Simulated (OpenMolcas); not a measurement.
# Re³⁺ among point charges: CASSCF and CASPT2 levels and susceptibility, part 2 of 2

Aim: the splitting of the states of Re³⁺ in the field of 5 point charges, its lowest levels with spin-orbit coupling and its magnetic susceptibility.

OpenMolcas 26.06; ANO-RCC-VDZP, DKH2, active space 4 electrons in 5 orbitals (5d), orbitals: per spin and parity. Surroundings: 5 point charges of -2 e arranged as a square pyramid (C4v), 2.22 Å from the ion, with the axial distance 2.420 Å.

## 7. CASPT2: IPEA 0.25, imaginary shift 0.1 (closed shells correlated: 4f 5s 5p)

a.inp

```
>>> COPY JOB001 $Project.JobIph
&CASPT2
Multistate=5 1 2 3 4 5
NoMult
Frozen=23
IPEA=0.25
Imaginary=0.1
MaxIter=60
WThr=0.0 0.3 0.05
PrWF=0.5
NoMix
>>> COPY JOB002 $Project.JobIph
&CASPT2
Multistate=45 1 2 3 4 5 6 7 8 9 10 11 12 13 14 15 16 17 18 19 20 21 22
23 24 25 26 27 28 29 30 31 32 33 34 35 36 37 38 39 40 41 42 43 44 45
NoMult
Frozen=23
IPEA=0.25
Imaginary=0.1
MaxIter=60
WThr=0.0 0.3 0.05
PrWF=0.5
NoMix
>>> COPY JOB003 $Project.JobIph
&CASPT2
Multistate=50 1 2 3 4 5 6 7 8 9 10 11 12 13 14 15 16 17 18 19 20 21 22
23 24 25 26 27 28 29 30 31 32 33 34 35 36 37 38 39 40 41 42 43 44 45 46
47 48 49 50
NoMult
Frozen=23
IPEA=0.25
Imaginary=0.1
MaxIter=60
WThr=0.0 0.3 0.05
PrWF=0.5
NoMix
```

Standard output:

```text
Orbital specifications:
      -----------------------

      Symmetry species                           1
                                                 a
      Frozen orbitals                           23
      Inactive orbitals                         11
      Active orbitals                            5
      Secondary orbitals                        29
      Deleted orbitals                           0
      Number of basis functions                 68
Type of calculation                        SS-CASPT2
      Fock operator                              state-specific
      IPEA shift                                 0.25
      Real shift                                 0.00
      Imaginary shift                            0.10
      The input orbitals will be transformed to quasi-canonical
Reference energy:      -16681.9533806814
      E2 (Non-variational):      -0.7625725165
      Shift correction:          -0.0001292342
      E2 (Variational):          -0.7627017507
      Total energy:          -16682.7160824320
      Residual norm:              0.0000002288
      Reference weight:           0.92531
      Contributions to the CASPT2 correlation energy
      Active & Virtual Only:         -0.0208466366
      One Inactive Excited:          -0.1442971977
      Two Inactive Excited:          -0.5974286822
Reference energy:      -16681.9126641259
      E2 (Non-variational):      -0.7611146496
      Shift correction:          -0.0001244185
      E2 (Variational):          -0.7612390682
      Total energy:          -16682.6739031941
      Residual norm:              0.0000003407
      Reference weight:           0.92605
      Contributions to the CASPT2 correlation energy
      Active & Virtual Only:         -0.0199201006
      One Inactive Excited:          -0.1449561580
      Two Inactive Excited:          -0.5962383911
::    CASPT2 Root  1     Total energy: -16682.71608243
::    CASPT2 Root  2     Total energy: -16682.67390319
::    CASPT2 Root  3     Total energy: -16682.62810093
::    CASPT2 Root  4     Total energy: -16682.62809098
::    CASPT2 Root  5     Total energy: -16682.58886933
Orbital specifications:
      -----------------------

      Symmetry species                           1
                                                 a
      Frozen orbitals                           23
      Inactive orbitals                         11
      Active orbitals                            5
      Secondary orbitals                        29
      Deleted orbitals                           0
      Number of basis functions                 68
Type of calculation                        SS-CASPT2
      Fock operator                              state-specific
      IPEA shift                                 0.25
      Real shift                                 0.00
      Imaginary shift                            0.10
      The input orbitals will be transformed to quasi-canonical
Reference energy:      -16681.8793989437
      E2 (Non-variational):      -0.7714640521
      Shift correction:          -0.0002649230
      E2 (Variational):          -0.7717289751
      Total energy:          -16682.6511279188
      Residual norm:              0.0000001126
      Reference weight:           0.91862
      Contributions to the CASPT2 correlation energy
      Active & Virtual Only:         -0.0283481614
      One Inactive Excited:          -0.1444282427
      Two Inactive Excited:          -0.5986876480
Reference energy:      -16681.8716614088
      E2 (Non-variational):      -0.7772755548
      Shift correction:          -0.0003369799
      E2 (Variational):          -0.7776125347
      Total energy:          -16682.6492739435
      Residual norm:              0.0000003062
      Reference weight:           0.91425
      Contributions to the CASPT2 correlation energy
      Active & Virtual Only:         -0.0331803597
      One Inactive Excited:          -0.1426289626
      Two Inactive Excited:          -0.6014662325
::    CASPT2 Root  1     Total energy: -16682.65112792
::    CASPT2 Root  2     Total energy: -16682.64927394
::    CASPT2 Root  3     Total energy: -16682.64927395
::    CASPT2 Root  4     Total energy: -16682.64025016
::    CASPT2 Root  5     Total energy: -16682.64079562
::    CASPT2 Root  6     Total energy: -16682.64079564
::    CASPT2 Root  7     Total energy: -16682.63285352
::    CASPT2 Root  8     Total energy: -16682.63125964
::    CASPT2 Root  9     Total energy: -16682.62852882
::    CASPT2 Root 10     Total energy: -16682.61188467
::    CASPT2 Root 11     Total energy: -16682.60890575
::    CASPT2 Root 12     Total energy: -16682.60890574
::    CASPT2 Root 13     Total energy: -16682.60399345
::    CASPT2 Root 14     Total energy: -16682.60399353
::    CASPT2 Root 15     Total energy: -16682.59943336
::    CASPT2 Root 16     Total energy: -16682.59854819
::    CASPT2 Root 17     Total energy: -16682.58782537
::    CASPT2 Root 18     Total energy: -16682.58705738
::    CASPT2 Root 19     Total energy: -16682.58705737
::    CASPT2 Root 20     Total energy: -16682.58131250
::    CASPT2 Root 21     Total energy: -16682.57319996
::    CASPT2 Root 22     Total energy: -16682.57319997
::    CASPT2 Root 23     Total energy: -16682.57236271
::    CASPT2 Root 24     Total energy: -16682.55892968
::    CASPT2 Root 25     Total energy: -16682.55892966
::    CASPT2 Root 26     Total energy: -16682.55916844
::    CASPT2 Root 27     Total energy: -16682.54991618
::    CASPT2 Root 28     Total energy: -16682.54106885
::    CASPT2 Root 29     Total energy: -16682.54106886
::    CASPT2 Root 30     Total energy: -16682.53896422
Orbital specifications:
      -----------------------

      Symmetry species                           1
                                                 a
      Frozen orbitals                           23
      Inactive orbitals                         11
      Active orbitals                            5
      Secondary orbitals                        29
      Deleted orbitals                           0
      Number of basis functions                 68
Type of calculation                        SS-CASPT2
      Fock operator                              state-specific
      IPEA shift                                 0.25
      Real shift                                 0.00
      Imaginary shift                            0.10
      The input orbitals will be transformed to quasi-canonical
Reference energy:      -16681.8445054626
      E2 (Non-variational):      -0.7768161379
      Shift correction:          -0.0003241457
      E2 (Variational):          -0.7771402836
      Total energy:          -16682.6216457462
      Residual norm:              0.0000002184
      Reference weight:           0.91470
      Contributions to the CASPT2 correlation energy
      Active & Virtual Only:         -0.0327559955
      One Inactive Excited:          -0.1422906503
      Two Inactive Excited:          -0.6017694921
Reference energy:      -16681.8365557324
      E2 (Non-variational):      -0.7736731956
      Shift correction:          -0.0002476075
      E2 (Variational):          -0.7739208032
      Total energy:          -16682.6104765356
      Residual norm:              0.0000001300
      Reference weight:           0.91750
      Contributions to the CASPT2 correlation energy
      Active & Virtual Only:         -0.0301935968
      One Inactive Excited:          -0.1460507319
      Two Inactive Excited:          -0.5974288670
::    CASPT2 Root  1     Total energy: -16682.62164575
::    CASPT2 Root  2     Total energy: -16682.61047654
::    CASPT2 Root  3     Total energy: -16682.61024895
::    CASPT2 Root  4     Total energy: -16682.60706376
::    CASPT2 Root  5     Total energy: -16682.60706375
::    CASPT2 Root  6     Total energy: -16682.60711938
::    CASPT2 Root  7     Total energy: -16682.60582802
::    CASPT2 Root  8     Total energy: -16682.60582804
::    CASPT2 Root  9     Total energy: -16682.60376027
::    CASPT2 Root 10     Total energy: -16682.59309159
::    CASPT2 Root 11     Total energy: -16682.57524973
::    CASPT2 Root 12     Total energy: -16682.57228111
::    CASPT2 Root 13     Total energy: -16682.58255629
::    CASPT2 Root 14     Total energy: -16682.56512780
::    CASPT2 Root 15     Total energy: -16682.56512780
::    CASPT2 Root 16     Total energy: -16682.56491306
::    CASPT2 Root 17     Total energy: -16682.56332235
::    CASPT2 Root 18     Total energy: -16682.56332228
::    CASPT2 Root 19     Total energy: -16682.54887160
::    CASPT2 Root 20     Total energy: -16682.54786812
::    CASPT2 Root 21     Total energy: -16682.54786811
::    CASPT2 Root 22     Total energy: -16682.54045354
::    CASPT2 Root 23     Total energy: -16682.53121986
::    CASPT2 Root 24     Total energy: -16682.53121984
::    CASPT2 Root 25     Total energy: -16682.53265864
::    CASPT2 Root 26     Total energy: -16682.52880747
::    CASPT2 Root 27     Total energy: -16682.50970365
::    CASPT2 Root 28     Total energy: -16682.50385843
::    CASPT2 Root 29     Total energy: -16682.49864456
::    CASPT2 Root 30     Total energy: -16682.49864459
```

This run took 33 s in all on 1 thread of Arm Neoverse V2, shared host.

SS-CASPT2: lowest energy less the reference's lowest, -0.7627 hartree; reference weights 0.904 to 0.926.

Spin-free states:

```
  state  degeneracy  E (cm-1)  free-ion L (%)
quintet           1         0         D (100)
quintet           1      9257         D (100)
triplet           1     14256          G (53)
triplet           2     14663          G (40)
triplet           2     16524          H (50)
triplet           1     16643          H (54)
triplet           1     18267          H (52)
triplet           1     18616          G (51)
triplet           1     19216          H (40)
quintet           2     19311         D (100)
singlet           1     20726          G (52)
triplet           1     22869          D (33)
singlet           1     23178          I (80)
singlet           1     23228          G (71)
triplet           2     23523          P (55)
singlet           1     23915          I (71)
singlet           2     23927          I (79)
singlet           2     24198          G (31)
triplet           2     24601          H (51)
singlet           1     24652          I (39)
triplet           1     25602          G (42)
triplet           1     25796          P (36)
singlet           1     26993          G (58)
quintet           1     27920         D (100)
```

With spin-orbit coupling:

```
E (cm-1)  Degeneracy  2S+1               g
       0           1     5                
     500           1     5                
    1650           2     5  0.00 0.00 2.12
    2120           1     5                
    9340           1     5                
   10450           2     5  0.00 0.00 5.42
   12010           1     5                
   12600           1     5                
   13600           1     3                
   14010           1     3                
   14240           2     3  0.00 0.00 0.96
   14480           1     3                
   15940           2     3  0.00 0.00 0.28
   15960           1     3                
   16090           1     3                
   17300           2     3  0.00 0.00 0.25
   17330           1     3                
   17380           1     3                
   17690           1     3                
   18020           1     3                
   19030           2     3  0.00 0.00 1.22
   19230           2     3  0.00 0.00 0.17
   19510           2     3  0.00 0.00 0.44
   19680           1     3
```

Powder χT (cm³ K/mol): 0.01 at 2 K, 0.01 at 5 K, 0.03 at 10 K, 0.06 at 20 K, 0.14 at 50 K, 0.28 at 100 K, 0.42 at 150 K, 0.55 at 200 K, 0.66 at 250 K, 0.76 at 300 K.

## 8. The methods side by side

A. CASSCF
B. SS-CASPT2, IPEA 0.25, imaginary shift 0.1 (closed shells correlated: 4f 5s 5p)

| method | ground state | first state of that spin (cm-1) | first gap with spin-orbit (cm-1) | χT at 300 K |
| --- | --- | --- | --- | --- |
| A | quintet | quintet 8936 | 364.5 | 0.88 |
| B | quintet | quintet 9257 | 498.4 | 0.76 |

## 9. What came out

The summary covers parts 1 to 2.

```
                                            quantity                                                                           value
                                              method  SS-CASPT2, IPEA 0.25, imaginary shift 0.1 (closed shells correlated: 4f 5s 5p)
                              spin-free ground state                                             quintet, 1-fold in its orbital part
first state of the same spin within the active space                                                            quintet at 9260 cm⁻¹
                                        lowest level                                                                          1-fold
                                          next level                                                                      498.4 cm⁻¹
                                         χT at 300 K                                                                  0.76 cm³ K/mol
                           effective moment at 300 K                                                                         2.46 μB
```

Cost by method:

```
                                                 method  time of its own steps  time with the reference
                                              A. CASSCF                   26 s                     26 s
B. SS-CASPT2, IPEA 0.25, imaginary shift 0.1, +4f 5s 5p                   33 s                     59 s
```

Times are of one thread on a shared host.

In words: The spin-free ground state (quintet) comes to 100 % from free-ion D terms and keeps the highest spin of the shell. χT at 300 K is 0.76, against 3.01 cm³ K/mol for the spin alone, so spin-orbit coupling lowers it. An active space of the d shell alone favours high spin; real ions in strong fields can be low spin. The field of point charges can differ much from that of real complexes. With metal d orbitals alone active, the gaps between spin states are rough; where two lie within a few thousand cm-1, their order is open. This is an electrostatic model: the charges have no orbitals.
